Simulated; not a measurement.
# MgScAlO4 (ScAlMgO4): the structure under pressure, part 3 of 4

Aim: for MgScAlO4 (ScAlMgO4), follow the structure under pressure.

DFT PBE, scalar-relativistic, plane waves, PAW. Earlier steps stand in the parts before.

### 4 Relaxing cell and atoms: 10 GPa

It takes the final geometry of step 3.

Input file input.yaml:

```yaml
crystal:
  lattice:
    - [1.6184328981, 0.9344026694, 8.2714658177]
    - [-1.6184328981, 0.9344026694, 8.2714658177]
    - [0.0, -1.8688053387, 8.2714658177]
  atoms:
    - { symbol: Mg, position: [0.7827465601, 0.7827465601, 0.7827465601] }
    - { symbol: Sc, position: [0.9956463751, 0.9956463751, 0.9956463751] }
    - { symbol: Al, position: [0.2131895522, 0.2131895522, 0.2131895522] }
    - { symbol: O, position: [0.8791381708, 0.8791381708, 0.8791381708] }
    - { symbol: O, position: [0.1377905084, 0.1377905084, 0.1377905084] }
    - { symbol: O, position: [0.7033447042, 0.7033447042, 0.7033447042] }
    - { symbol: O, position: [0.2878407892, 0.2878407892, 0.2878407892] }
scf:
  occupations: { method: fixed }
output:
  forces: true
  stress: true
  eigenvalues: true
hamiltonian:
  xc: pbe
kpoints:
  mp_grid: { grid: [6, 6, 6] }
basis:
  ecutwfc: 600
relax:
  f_tol: 0.002
  max_steps: 60
  cell: { stress_tol: 0.05, p_target: 10.0 }
```

Started as:

```console
$ dft run input.yaml --threads 4 --pin off --max-ram 10240MiB --backend cpu --events-out ev --progress --plain --runs-dir out
```

Output:

```text
Warning: RAYON_NUM_THREADS=4 ignored (pool sized by the plan → 4); use --threads N
basis.fft_grid_basis auto: the FFT boxes are laid along the combinations [[1, 0, -1], [0, 1, -1], [0, 0, 1]] of the cell's own vectors, 3.237, 3.237 and 8.480 Å long. The dense box has 27×27×72 points. Along the cell's own vectors, as sized, it would have 72×72×72, 7.11 times as many. Of the 6 symmetry operations that the crystal satisfies within crystal.symmetry.tolerance (time reversal apart; of a slab, those that keep its plane) the dense box along the cell's own vectors carries 6, and the one as laid loses 4 of those. basis.fft_grid_basis: typed keeps the cell's own vectors: state it where this run's energies or levels are differenced outside the engine with another run's, or held beside a run that keeps those vectors.
Engine: dft, x86_64-unknown-linux-gnu
Pseudopotentials: kind: paw
Pseudopotential: Mg, paw, valence charge 10, recommended cutoff 420 eV (normal), Mg.paw
Pseudopotential: Sc, paw, valence charge 11, recommended cutoff 420 eV (normal), Sc.paw
Pseudopotential: Al, paw, valence charge 3, recommended cutoff 420 eV (normal), Al.paw
Pseudopotential: O, paw, valence charge 6, recommended cutoff 420 eV (normal), O.paw
Functional definition: PBE
  parameter kappa = 0.804
  parameter beta = 0.06672455060314922
  exchange = pbe_x(kappa = kappa, mu = beta*pi^2/3)
  correlation = pbe_c(beta = beta)
Crystal: 7 atoms, lattice volume = 75.052 Å³
Basis set: ecut = 600 eV, 2523 PW (Γ), FFT grids on a1−a3, a2−a3, a3, exchange–correlation on 54×54×144 points (8 copies of the dense FFT grid, shifted against one another)
Bands: 31, of which v1, the nominal top of the filled ones, is band 24 counted from 1 (23 counted from 0)
Symmetry: 6 space group operations
Space group: R3m (ITA 160), of the structure as read, at distance tolerance 4.2e-5 Å
k-points: 32 of 216 (time reversal used)
Non-local potential: Mg, projectors of the file, l = 0: 3, l = 1: 2, l = 2: 1
Non-local potential: Sc, projectors of the file, l = 0: 3, l = 1: 2, l = 2: 3, l = 3: 1
Non-local potential: Al, projectors of the file, l = 0: 2, l = 1: 2, l = 2: 1
Non-local potential: O, projectors of the file, l = 0: 2, l = 1: 2, l = 2: 1
PAW form: soft (Blöchl's): semilocal exchange-correlation on the pseudo side does not see the compensation charge
PAW one-centre angular grid: Mg, 110 points (default); XC on 64 Gauss nodes
PAW one-centre angular grid: Sc, 590 points (default); XC on 64 Gauss nodes
PAW one-centre angular grid: Al, 110 points (default); XC on 64 Gauss nodes
PAW one-centre angular grid: O, 110 points (default); XC on 64 Gauss nodes
Initial density: superposition of atomic densities (neutral atoms: chi_scale 0, normalization atom), corrected by the library's trained network
Initial wavefunctions: pseudopotential atomic-orbital guess
Functional: x = pbe(κ = 0.804, μ = 0.2195149727645171), c = pbe(β = 0.06672455060314922)
SCF iter   1: F=—  HF=-6878.523512 eV  |F-HF|=—  |Δ(HF+E_count)|=         —  Δρ=2.34e-3  dr2=4.90e-3  ethr=1.77e-3  ⟨swp⟩=4.1  Hψ=3747  notcnv=0  defer=120
preconditioner: auto → Resta (q_TF=auto, 2.532 Å⁻¹)  ε∞=3.9  [insulator: Δε(μ)=4.469 eV  Ē_g=15.576 eV  n_scr=24 (ndim 8)  ℏωp=26.4 eV  f_vac=0.011  ε∞_Penn≈3.9]
SCF iter   2: F=—  HF=-6878.522409 eV  |F-HF|=—  |Δ(HF+E_count)|=   1.10e-3  Δρ=1.07e-3  dr2=8.01e-4  ethr=1.02e-5  ⟨swp⟩=2.2  Hψ=1786  notcnv=0  defer=156
SCF iter   3: F=—  HF=-6878.522450 eV  |F-HF|=—  |Δ(HF+E_count)|=   4.15e-5  Δρ=4.76e-4  dr2=2.12e-4  ethr=1.67e-6  ⟨swp⟩=2.0  Hψ=1304  notcnv=0  defer=149
SCF iter   4: F=—  HF=-6878.522494 eV  |F-HF|=—  |Δ(HF+E_count)|=   4.37e-5  Δρ=1.45e-4  dr2=1.40e-5  ethr=4.42e-7  ⟨swp⟩=2.0  Hψ=1374  notcnv=0  defer=138
SCF iter   5: F=—  HF=-6878.522470 eV  |F-HF|=—  |Δ(HF+E_count)|=   2.38e-5  Δρ=7.21e-5  dr2=3.51e-6  ethr=2.92e-8  ⟨swp⟩=2.0  Hψ=1460  notcnv=0  defer=72
SCF iter   6: F=—  HF=-6878.522470 eV  |F-HF|=—  |Δ(HF+E_count)|=   3.68e-7  Δρ=2.11e-5  dr2=2.98e-7  ethr=7.31e-9  ⟨swp⟩=2.0  Hψ=1380  notcnv=0  defer=72
SCF iter   7: F=-6878.522471 eV  HF=-6878.522471 eV  |F-HF|=1.47e-8  |Δ(HF+E_count)|=   1.74e-7  Δρ=6.25e-6  dr2=2.48e-8  ethr=2.08e-10  ⟨swp⟩=10.0  Hψ=4879  notcnv=0
SCF 1 converged in 7 iterations: F = -6878.522471 eV  dr2 = 2.48e-8
relax step   1: F+E_penalty+E_count = -6878.52247058 eV  Δ(F+E_penalty+E_count) = +0.000e0 eV  max|allowed force component| = 2.112e-4 eV/Å  Δτ_max = 0.0000 Å  P = +4.998 GPa  Ω = 75.052 Å³  (7 SCF iters, dr2 threshold 1.00e-7 eV, accepted)
Crystal: 7 atoms, lattice volume = 73.878 Å³
Basis set: ecut = 600 eV, 2451 PW (Γ), FFT grids on a1−a3, a2−a3, a3, exchange–correlation on 54×54×144 points (8 copies of the dense FFT grid, shifted against one another)
Initial density: handed on by an earlier stage of this run
Initial wavefunctions: those handed on with the density
iter 1 solved again at ethr=1.35e-5 eV; its pass at ethr=3.10e-3 eV (dr2=6.49e-3 eV) is discarded
SCF iter   1: F=—  HF=-6878.476120 eV  |F-HF|=—  |Δ(HF+E_count)|=         —  Δρ=2.53e-3  dr2=6.61e-3  ethr=1.35e-5  ⟨swp⟩=1.0  Hψ=4110  notcnv=0  defer=109
preconditioner: auto → Resta (q_TF=auto, 2.539 Å⁻¹)  ε∞=3.9  [insulator: Δε(μ)=4.567 eV  Ē_g=15.697 eV  n_scr=24 (ndim 8)  ℏωp=26.6 eV  f_vac=0.009  ε∞_Penn≈3.9]
SCF iter   2: F=—  HF=-6878.474483 eV  |F-HF|=—  |Δ(HF+E_count)|=   1.64e-3  Δρ=8.55e-4  dr2=1.17e-3  ethr=1.35e-5  ⟨swp⟩=2.1  Hψ=1379  notcnv=0  defer=156
SCF iter   3: F=—  HF=-6878.474248 eV  |F-HF|=—  |Δ(HF+E_count)|=   2.35e-4  Δρ=4.60e-4  dr2=2.92e-4  ethr=2.43e-6  ⟨swp⟩=2.0  Hψ=1393  notcnv=0  defer=156
SCF iter   4: F=—  HF=-6878.474193 eV  |F-HF|=—  |Δ(HF+E_count)|=   5.49e-5  Δρ=1.91e-4  dr2=2.49e-5  ethr=6.08e-7  ⟨swp⟩=2.0  Hψ=1384  notcnv=0  defer=111
SCF iter   5: F=—  HF=-6878.474199 eV  |F-HF|=—  |Δ(HF+E_count)|=   6.32e-6  Δρ=8.99e-5  dr2=5.12e-6  ethr=5.20e-8  ⟨swp⟩=2.0  Hψ=1465  notcnv=0  defer=131
SCF iter   6: F=-6878.474201 eV  HF=-6878.474200 eV  |F-HF|=2.35e-7  |Δ(HF+E_count)|=   1.42e-6  Δρ=2.55e-5  dr2=5.25e-7  ethr=1.46e-9  ⟨swp⟩=7.8  Hψ=5480  notcnv=0
SCF 2 converged in 6 iterations: F = -6878.474201 eV  dr2 = 5.25e-7
relax step   2: F+E_penalty+E_count = -6878.47420061 eV  Δ(F+E_penalty+E_count) = +4.827e-2 eV  max|allowed force component| = 1.437e-1 eV/Å  Δτ_max = 0.0066 Å  P = +8.051 GPa  Ω = 73.878 Å³  energy of the carried Pulay correction = +1.632e-4 eV  (6 SCF iters, dr2 threshold 7.00e-7 eV, accepted)
Crystal: 7 atoms, lattice volume = 73.080 Å³
Basis set: ecut = 600 eV, 2427 PW (Γ), FFT grids on a1−a3, a2−a3, a3, exchange–correlation on 54×54×144 points (8 copies of the dense FFT grid, shifted against one another)
iter 1 solved again at ethr=6.15e-6 eV; its pass at ethr=3.10e-3 eV (dr2=2.95e-3 eV) is discarded
SCF iter   1: F=—  HF=-6878.430705 eV  |F-HF|=—  |Δ(HF+E_count)|=         —  Δρ=1.90e-3  dr2=2.71e-3  ethr=6.15e-6  ⟨swp⟩=2.6  Hψ=4033  notcnv=0  defer=118
preconditioner: auto → Resta (q_TF=auto, 2.544 Å⁻¹)  ε∞=3.9  [insulator: Δε(μ)=4.645 eV  Ē_g=15.770 eV  n_scr=24 (ndim 8)  ℏωp=26.8 eV  f_vac=0.009  ε∞_Penn≈3.9]
SCF iter   2: F=—  HF=-6878.430050 eV  |F-HF|=—  |Δ(HF+E_count)|=   6.54e-4  Δρ=6.36e-4  dr2=3.32e-4  ethr=5.65e-6  ⟨swp⟩=2.0  Hψ=1436  notcnv=0  defer=153
SCF iter   3: F=—  HF=-6878.429986 eV  |F-HF|=—  |Δ(HF+E_count)|=   6.40e-5  Δρ=3.22e-4  dr2=1.06e-4  ethr=6.91e-7  ⟨swp⟩=2.0  Hψ=1334  notcnv=0  defer=152
SCF iter   4: F=—  HF=-6878.429990 eV  |F-HF|=—  |Δ(HF+E_count)|=   4.00e-6  Δρ=1.44e-4  dr2=1.35e-5  ethr=2.20e-7  ⟨swp⟩=2.0  Hψ=1308  notcnv=0  defer=157
SCF iter   5: F=—  HF=-6878.429991 eV  |F-HF|=—  |Δ(HF+E_count)|=   1.19e-6  Δρ=5.33e-5  dr2=1.92e-6  ethr=2.81e-8  ⟨swp⟩=2.0  Hψ=1491  notcnv=0  defer=157
SCF iter   6: F=-6878.429992 eV  HF=-6878.429992 eV  |F-HF|=1.04e-7  |Δ(HF+E_count)|=   1.02e-6  Δρ=1.47e-5  dr2=1.76e-7  ethr=1.46e-9  ⟨swp⟩=8.2  Hψ=4921  notcnv=0
SCF 3 converged in 6 iterations: F = -6878.429992 eV  dr2 = 1.76e-7
relax step   3: F+E_penalty+E_count = -6878.42999249 eV  Δ(F+E_penalty+E_count) = +4.421e-2 eV  max|allowed force component| = 5.155e-2 eV/Å  Δτ_max = 0.0128 Å  P = +10.161 GPa  Ω = 73.080 Å³  energy of the carried Pulay correction = +2.750e-4 eV  (6 SCF iters, dr2 threshold 7.00e-7 eV, accepted)
[... 9 lines left out ...]
relax step   4: F+E_penalty+E_count = -6878.43361329 eV  Δ(F+E_penalty+E_count) = -3.621e-3 eV  max|allowed force component| = 1.138e-2 eV/Å  Δτ_max = 0.0027 Å  P = +10.013 GPa  Ω = 73.135 Å³  energy of the carried Pulay correction = +2.676e-4 eV  (5 SCF iters, dr2 threshold 1.66e-7 eV, accepted)
[... 10 lines left out ...]
relax step   5: F+E_penalty+E_count = -6878.43356386 eV  Δ(F+E_penalty+E_count) = +4.942e-5 eV  max|allowed force component| = 1.476e-2 eV/Å  Δτ_max = 0.0019 Å  P = +10.012 GPa  Ω = 73.134 Å³  energy of the carried Pulay correction = +2.677e-4 eV  (6 SCF iters, dr2 threshold 8.10e-9 eV, accepted)
[... 8 lines left out ...]
relax step   6: F+E_penalty+E_count = -6878.43387133 eV  Δ(F+E_penalty+E_count) = -3.075e-4 eV  max|allowed force component| = 6.325e-3 eV/Å  Δτ_max = 0.0005 Å  P = +9.996 GPa  Ω = 73.139 Å³  energy of the carried Pulay correction = +2.671e-4 eV  (4 SCF iters, dr2 threshold 1.36e-8 eV, accepted)
[... 9 lines left out ...]
relax step   7: F+E_penalty+E_count = -6878.43374490 eV  Δ(F+E_penalty+E_count) = +1.264e-4 eV  max|allowed force component| = 2.984e-3 eV/Å  Δτ_max = 0.0003 Å  P = +10.000 GPa  Ω = 73.137 Å³  energy of the carried Pulay correction = +2.675e-4 eV  (5 SCF iters, dr2 threshold 2.50e-9 eV, accepted)
[... 8 lines left out ...]
relax step   8: F+E_penalty+E_count = -6878.43367484 eV  Δ(F+E_penalty+E_count) = +7.006e-5 eV  max|allowed force component| = 1.735e-3 eV/Å  Δτ_max = 0.0002 Å  P = +10.002 GPa  Ω = 73.136 Å³  energy of the carried Pulay correction = +2.676e-4 eV  (5 SCF iters, dr2 threshold 5.56e-10 eV, accepted)
Initial wavefunctions: pseudopotential atomic-orbital guess (no wavefunctions were taken with the density)
iter 1 solved again at ethr=1.18e-8 eV; its pass at ethr=3.10e-3 eV (dr2=5.69e-6 eV) is discarded
SCF iter   1: F=—  HF=-6878.433437 eV  |F-HF|=—  |Δ(HF+E_count)|=         —  Δρ=3.05e-5  dr2=6.16e-8  ethr=1.18e-8  ⟨swp⟩=4.0  Hψ=6854  notcnv=0  defer=156
preconditioner: auto → Resta (q_TF=auto, 2.543 Å⁻¹)  ε∞=3.9  [insulator: Δε(μ)=4.621 eV  Ē_g=15.769 eV  n_scr=24 (ndim 8)  ℏωp=26.8 eV  f_vac=0.010  ε∞_Penn≈3.9]
SCF iter   2: F=—  HF=-6878.433413 eV  |F-HF|=—  |Δ(HF+E_count)|=   2.35e-5  Δρ=1.63e-5  dr2=1.96e-8  ethr=1.28e-10  ⟨swp⟩=2.1  Hψ=1697  notcnv=0  defer=96
SCF iter   3: F=—  HF=-6878.433413 eV  |F-HF|=—  |Δ(HF+E_count)|=   8.88e-8  Δρ=4.48e-6  dr2=4.67e-9  ethr=4.07e-11  ⟨swp⟩=2.0  Hψ=1437  notcnv=0  defer=96
SCF iter   4: F=—  HF=-6878.433413 eV  |F-HF|=—  |Δ(HF+E_count)|=   3.63e-9  Δρ=6.31e-7  dr2=1.43e-10  ethr=9.74e-12  ⟨swp⟩=2.0  Hψ=1437  notcnv=0  defer=96
SCF iter   5: F=-6878.433413 eV  HF=-6878.433413 eV  |F-HF|=6.37e-12  |Δ(HF+E_count)|=  7.46e-11  Δρ=2.85e-7  dr2=3.02e-11  ethr=1.00e-12  ⟨swp⟩=9.8  Hψ=4798  notcnv=0
SCF 9 converged in 5 iterations: F = -6878.433413 eV  dr2 = 3.02e-11
relax step   9: F+E_penalty+E_count = -6878.43341342 eV  Δ(F+E_penalty+E_count) = +2.614e-4 eV  max|allowed force component| = 1.728e-3 eV/Å  Δτ_max = 0.0000 Å  P = +10.001 GPa  Ω = 73.136 Å³  stress off target by 2.64e-3 GPa  SCF on the basis re-selected at this cell (its energy is not comparable with the rows above)  (5 SCF iters)
basis re-selected at this cell: Δ(F+E_penalty+E_count) = +2.614e-4 eV, ΔP = -0.001 GPa vs the last step (what re-selecting the basis moved, of the pressure what is left beyond the Pulay correction that the steps carried, after the strain that the cell walked since its last selection, with what the two solves' SCF thresholds leave and, on support functions, any second-order correction that the steps lacked; it is no measure of the basis error at this ecutwfc). This SCF's stress stands 2.64e-3 GPa from its target on what of the cell is left free (relax.cell.stress_tol is 5.00e-2 GPa) and its largest allowed force component is 1.73e-3 eV/Å (relax.f_tol is 2.00e-3 eV/Å): within both
SCF converged after 5 iterations
Free energy (F): -6878.433413 eV
Harris-Foulkes:  -6878.433413 eV  (|F-HF|=6.37e-12)
Internal energy: -6878.433413 eV  (E = F + TS)
E sigma→0 (E₀):  -6878.433413 eV
Fermi energy:    7.555177 eV
--- Per-component energies (eV) ---
  E_band       = -446.259409
  E_kinetic    = 1081.188337
  E_local      = -3757.400021  (includes V_loc(G=0)·N_el)
  E_nonlocal   = 375.366640
  E_hartree    = 1362.934006
  E_xc         = -476.564547
  E_vxc        = -583.310396  (∫ρ·V_xc dr)
  E_paw        = -2347.050865  (= ΣΔE_a)
  E_vpaw       = -287.974581  (= ΣTr[D̂ρ^β])
  E_aug_tail   = 0.002505  (compensation charges beyond the density's cutoff)
  E_ewald      = -3116.909469
  E_smearing   = -0.000000  (= −TS)
  E_closure    = 0.000000  (closes the sum)
  Σ components = -6878.433413   (vs F -6878.433413, Δ=0.00e0)
--- Forces (eV/Å), atoms counted from 1 ---
  atom   1  Mg    -0.00000000    -0.00000000    -0.00172668
  atom   2  Sc     0.00000000     0.00000000     0.00039565
  atom   3  Al     0.00000000     0.00000000     0.00139207
  atom   4  O     -0.00000000    -0.00000000    -0.00067084
  atom   5  O     -0.00000000     0.00000000     0.00134158
  atom   6  O      0.00000000     0.00000000     0.00048879
  atom   7  O     -0.00000000    -0.00000000    -0.00121382
  max |Σ_I F_I| component: 6.76e-6 eV/Å
--- Stress (GPa, compression-positive) ---
       10.002638       0.000000      -0.000000
        0.000000      10.002638      -0.000000
       -0.000000      -0.000000       9.998014
  P = ⅓ Tr σ = 10.0011 GPa (100.011 kbar)
--- Band table (eV; the first three rows and the last of 32) ---
  k-point 0: bands = ["-64.1473", "-39.4756", "-30.9170", "-30.8969", "-30.8969", "-18.2944", "-17.8918", "-17.8918", "-10.7949", "-9.0927", "-8.7585", "-7.8452", "3.0006", "4.5204", "4.5204", "4.5348", "5.2118", "5.2118", "5.2504", "6.6261", "6.6261", "7.3090", "7.3090", "7.5552", "12.1765", "12.6484", "12.6484", "13.3136", "14.9704", "15.6544", "15.6544"]
  k-point 1: bands = ["-64.1467", "-39.4597", "-30.9163", "-30.9064", "-30.8990", "-18.2526", "-18.0585", "-17.9190", "-10.5914", "-8.9042", "-8.6601", "-7.9702", "3.1871", "3.4242", "4.3417", "4.4176", "4.9860", "5.3826", "5.9395", "6.4894", "6.5710", "6.6561", "7.1050", "7.4376", "12.5470", "13.0086", "13.1865", "13.3691", "14.5209", "15.6263", "16.0134"]
  k-point 2: bands = ["-64.1455", "-39.4278", "-30.9269", "-30.9131", "-30.9034", "-18.3798", "-18.1573", "-17.9731", "-10.1258", "-8.6657", "-8.5443", "-8.0486", "2.0834", "3.6255", "4.0223", "4.2026", "4.7695", "5.2817", "5.6842", "6.2582", "6.3833", "6.6400", "6.8828", "7.2521", "12.3542", "13.3808", "13.5892", "14.3605", "14.9322", "15.6794", "16.0201"]
  k-point 31: bands = ["-64.1473", "-39.4756", "-30.9170", "-30.8969", "-30.8969", "-18.2945", "-17.8918", "-17.8918", "-10.7766", "-9.2760", "-8.5008", "-7.9392", "3.2874", "3.7753", "4.5258", "4.5258", "5.1991", "5.1991", "6.2305", "6.6462", "6.6462", "6.9371", "7.2958", "7.2958", "12.6514", "12.6514", "12.6657", "13.3275", "14.1449", "15.6495", "15.6495"]
--- Relaxed structure (8 steps of the walk, 8 accepted, 1 SCFs on fresh bases) ---
  F+E_penalty+E_count = -6878.43341342 eV   max|allowed force component| = 1.728e-3 eV/Å   (the final SCF, on the basis selected at the relaxed cell)
  cell:  # Å, volume = 73.1360 Å³
    - [1.605217895382464, 0.9267729840235802, 8.193560135503125]
    - [-1.605217895382464, 0.9267729840235802, 8.193560135503125]
    - [-8.606798664597938e-34, -1.8535459679976318, 8.193560135508728]
  atoms:
    - { symbol: Mg, position: [0.7827727215789736, 0.7827727215789736, 0.7827727215789734] }
    - { symbol: Sc, position: [0.9958630274998217, 0.9958630274998217, 0.9958630274998215] }
    - { symbol: Al, position: [0.21309652080987548, 0.21309652080987548, 0.21309652080987548] }
    - { symbol: O, position: [0.8790249299689229, 0.8790249299689229, 0.8790249299689227] }
    - { symbol: O, position: [0.1374785691159182, 0.1374785691159182, 0.13747856911591816] }
    - { symbol: O, position: [0.7035855416509323, 0.7035855416509323, 0.7035855416509321] }
    - { symbol: O, position: [0.2878753493755564, 0.2878753493755564, 0.28787534937555637] }
```

Run time: 17 s. Hardware: 4 threads of Intel Xeon Platinum 8488C (Sapphire Rapids), shared host; peak memory 0.56 GiB.

Relaxation path:

```csv
step,energy from step 1 (eV/cell),largest force component (eV/Å),pressure (GPa),volume (Å³)
1,0.0000,0.0002,5.00,75.05
2,0.0483,0.1437,8.05,73.88
3,0.0925,0.0516,10.16,73.08
4,0.0889,0.0114,10.01,73.14
5,0.0889,0.0148,10.01,73.13
6,0.0886,0.0063,10.00,73.14
7,0.0887,0.0030,10.00,73.14
8,0.0888,0.0017,10.00,73.14
9,0.0891,0.0017,10.00,73.14
```

Step 1 is the start. Step 9 repeats the geometry before it on a plane-wave basis chosen anew for that cell, so its energy need not be comparable with the rows above.

Lengths and angles in the start's conventional setting:

«Before» is this run's own start.

|  | before | after | change |
| --- | --- | --- | --- |
| a (Å) | 3.237 | 3.210 | -0.8 % |
| b (Å) | 3.237 | 3.210 | -0.8 % |
| c (Å) | 24.814 | 24.581 | -0.9 % |
| volume (Å³/atom) | 10.72 | 10.45 | -2.6 % |
| shortest distance (Å) | 1.852 | 1.838 | -0.8 % |
| space group (0.01 Å) | R3m | R3m | same |

The run keeps the 6 symmetry operations of the start, so it could not have lowered the symmetry.

(Part 3 of 4 ends here.)
